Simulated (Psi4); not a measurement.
**CBr2F2 (dibromodifluoromethane): M06-2X/cc-pVDZ**

What is the vertical singlet–triplet gap of CBr2F2 (dibromodifluoromethane) at M06-2X/cc-pVDZ? 

Program for the calculation: Psi4 1.11.

**The experiment to reproduce.**

From NIST CCCBDB, for the gas: dipole moment 0.66 D.

How close the calculation comes is told below.

## Step 1: The structure to begin with

CBr2F2: 5 atoms, total charge 0, spin state singlet. SMILES: `FC(F)(Br)Br`. The shape is that of a PBE0-D4/def2-TZVP optimisation.

Bond lengths: F1–C2 1.324 Å, C2–F3 1.324 Å, C2–Br4 1.933 Å, C2–Br5 1.933 Å. Angles: F1–C2–F3 108.1°, F1–C2–Br4 109.2°, F1–C2–Br5 109.2°, F3–C2–Br4 109.2°, F3–C2–Br5 109.2°, Br4–C2–Br5 111.7°.

## Step 2: Energy and forces at M06-2X/cc-pVDZ

cbr2f2.inp

```
memory 1600 MB

molecule system {
  0 1
  F
  C 1 R2
  F 2 R3 1 A3
  Br 2 R4 1 A4 3 D4
  Br 2 R5 1 A5 3 D5

  R2 = 1.324168
  R3 = 1.324198
  A3 = 108.13847
  R4 = 1.933268
  A4 = 109.22914
  D4 = 118.76606
  R5 = 1.933222
  A5 = 109.22729
  D5 = -118.76873
  symmetry c1
  no_reorient
  no_com
}

set puream true
set e_convergence 1e-09
set d_convergence 1e-08
set scf_type pk
set dft_radial_points 99
set dft_spherical_points 590

gradient("m06-2x/cc-pVDZ")
print_variables()
```

On the command line:

```
$ psi4 cbr2f2.inp cbr2f2.out -n 1
```

cbr2f2.out:

```text
[...]
  Running in c1 symmetry.
[...]
  Nuclear repulsion =  629.560193516965683
[...]
  Multiplicity = 1
[...]
  Nalpha       = 47
  Nbeta        = 47
[...]
    Number of basis functions: 96
[...]
   @RKS iter   1: -5385.75149704030628   -2.79629e+00   9.39692e-03 DIIS/ADIIS
[...]
   @RKS iter  11: -5386.05643844408132   -1.72804e-11   6.25519e-09 DIIS
[...]
    Orbital Energies [Eh]
    ---------------------
    Doubly Occupied:
       1A   -485.432221     2A   -485.432216     3A    -63.424708
       4A    -63.424703     5A    -57.246163     6A    -57.246158
       7A    -57.243587     8A    -57.243582     9A    -57.243567
      10A    -57.243562    11A    -25.320833    12A    -25.320820
      13A    -10.829001    14A     -9.075044    15A     -9.074992
      16A     -6.899299    17A     -6.899293    18A     -6.887959
      19A     -6.887953    20A     -6.887913    21A     -6.887907
      22A     -2.927142    23A     -2.927137    24A     -2.923061
      25A     -2.923051    26A     -2.923031    27A     -2.923014
      28A     -2.912953    29A     -2.912950    30A     -2.912948
      31A     -2.912944    32A     -1.473297    33A     -1.403761
      34A     -0.956339    35A     -0.897331    36A     -0.787585
[...]
  @RKS Final Energy: -5386.05643844408132
   => Energetics <=
    Nuclear Repulsion Energy =            629.5601935169656826
    One-Electron Energy =               -8748.3770595554597094
    Two-Electron Energy =                2831.3963721508121125
    DFT Exchange-Correlation Energy =     -98.6359445563995934
    Empirical Dispersion Energy =           0.0000000000000000
    VV10 Nonlocal Energy =                  0.0000000000000000
    Total Energy =                      -5386.0564384440822323
[...]
 Multipole Moments:
 ------------------------------------------------------------------------------------
     Multipole            Electronic (a.u.)      Nuclear  (a.u.)        Total (a.u.)
 ------------------------------------------------------------------------------------
 L = 1.  Multiply by 2.5417464519 to convert [e a0] to [Debye]
 Dipole X            :          0.0000110           -0.0000799           -0.0000689
 Dipole Y            :          3.3996209           -3.2714313            0.1281895
 Dipole Z            :          2.4637335           -2.3708944            0.0928391
 Magnitude           :                                                    0.1582771
[...]
  -Total Gradient:
     Atom            X                  Y                   Z
    ------   -----------------  -----------------  -----------------
       1       -0.000004087458    -0.000248249471     0.002034982409
       2       -0.000009231022     0.000117063586     0.000061236080
       3        0.000002792962     0.001839805377    -0.000861368090
       4       -0.002179216955    -0.000746588066    -0.000536653337
       5        0.002189759508    -0.000750401076    -0.000544732749
[...]
```

Run time: 2.7 min. Hardware: 1 thread of Intel Xeon 6975P-C (Granite Rapids), shared host; peak memory 0.99 GiB.

## Step 3: The triplet: a single-point energy at UM06-2X/cc-pVDZ

job.dat

```
memory 1.6 GB

molecule {
  0 3
  F
  C 1 1.324168
  F 2 1.324198 1 108.13847
  Br 2 1.933268 1 109.22914 3 118.76606
  Br 2 1.933222 1 109.22729 3 -118.76873
  units angstrom
  symmetry c1
  no_reorient
  no_com
}

set globals {
  basis cc-pVDZ
  reference uks
  puream true
  e_convergence 1e-09
  d_convergence 1e-08
  scf_type pk
  dft_radial_points 99
  dft_spherical_points 590
  maxiter 200
}

energy_value, wavefunction = energy('m06-2x', return_wfn=True)
```

On the command line:

```
$ psi4 job.dat job.out -n 1
```

job.out:

```text
[...]
  Running in c1 symmetry.
[...]
  Nuclear repulsion =  629.560193516965683
[...]
  Multiplicity = 3
[...]
  Nalpha       = 48
  Nbeta        = 46
[...]
    Number of basis functions: 96
[...]
   @UKS iter   1: -5385.66252267271102   -2.70732e+00   8.04854e-03 DIIS/ADIIS
[...]
   @UKS iter  18: -5385.86164973069299    3.54703e-11   7.32087e-09 DIIS
[...]
   @S^2 Observed:                2.005827888E+00
[...]
    Orbital Energies [Eh]
    ---------------------
    Alpha Occupied:
       1A   -485.450297     2A   -485.450215     3A    -63.441774
       4A    -63.441694     5A    -57.264267     6A    -57.264184
       7A    -57.261563     8A    -57.261484     9A    -57.259806
      10A    -57.259727    11A    -25.301252    12A    -25.301240
      13A    -10.752026    14A     -9.093318    15A     -9.093222
      16A     -6.917312    17A     -6.917223    18A     -6.910238
      19A     -6.910158    20A     -6.903573    21A     -6.903495
      22A     -2.944076    23A     -2.944010    24A     -2.943980
      25A     -2.943910    26A     -2.937915    27A     -2.937832
      28A     -2.932863    29A     -2.932785    30A     -2.932257
      31A     -2.932178    32A     -1.454930    33A     -1.385040
      34A     -0.969077    35A     -0.919535    36A     -0.782359
[...]
  @UKS Final Energy: -5385.86164973069299
   => Energetics <=
    Nuclear Repulsion Energy =            629.5601935169656826
    One-Electron Energy =               -8747.7874888321821345
    Two-Electron Energy =                2831.0124243702784952
    DFT Exchange-Correlation Energy =     -98.6467787857541936
    Empirical Dispersion Energy =           0.0000000000000000
    VV10 Nonlocal Energy =                  0.0000000000000000
    Total Energy =                      -5385.8616497306929887
[...]
 Multipole Moments:
 ------------------------------------------------------------------------------------
     Multipole            Electronic (a.u.)      Nuclear  (a.u.)        Total (a.u.)
 ------------------------------------------------------------------------------------
 L = 1.  Multiply by 2.5417464519 to convert [e a0] to [Debye]
 Dipole X            :         -0.0007281           -0.0000799           -0.0008080
 Dipole Y            :          3.3676206           -3.2714313            0.0961892
 Dipole Z            :          2.4405378           -2.3708944            0.0696434
 Magnitude           :                                                    0.1187570
[...]
```

Wall time 63 s (1 thread of Intel Xeon 6975P-C (Granite Rapids), shared host); peak memory 0.99 GiB.

## Step 4: What came out

At M06-2X/cc-pVDZ:

```
                                        quantity           value
                           singlet: total energy  -5386.05644 Eh
                          singlet: dipole moment          0.40 D
                            singlet: HOMO energy        -9.73 eV
                            singlet: LUMO energy        -0.67 eV
                          singlet: HOMO–LUMO gap         9.06 eV
               singlet: largest force on an atom      0.122 eV/Å
                           triplet: total energy  -5385.86165 Eh
                          triplet: dipole moment          0.30 D
     triplet: HOMO energy (highest over α and β)        -4.65 eV
                                   triplet: ⟨S²⟩           2.006
vertical energy of the triplet above the singlet        5.300 eV
```

What this shows: At this shape the triplet lies 5.30 eV (511 kJ/mol) above the singlet. At M06-2X/cc-pVDZ: The measured dipole moment is 0.66 D (NIST CCCBDB); the computed value is 0.26 D (39 %) too low.
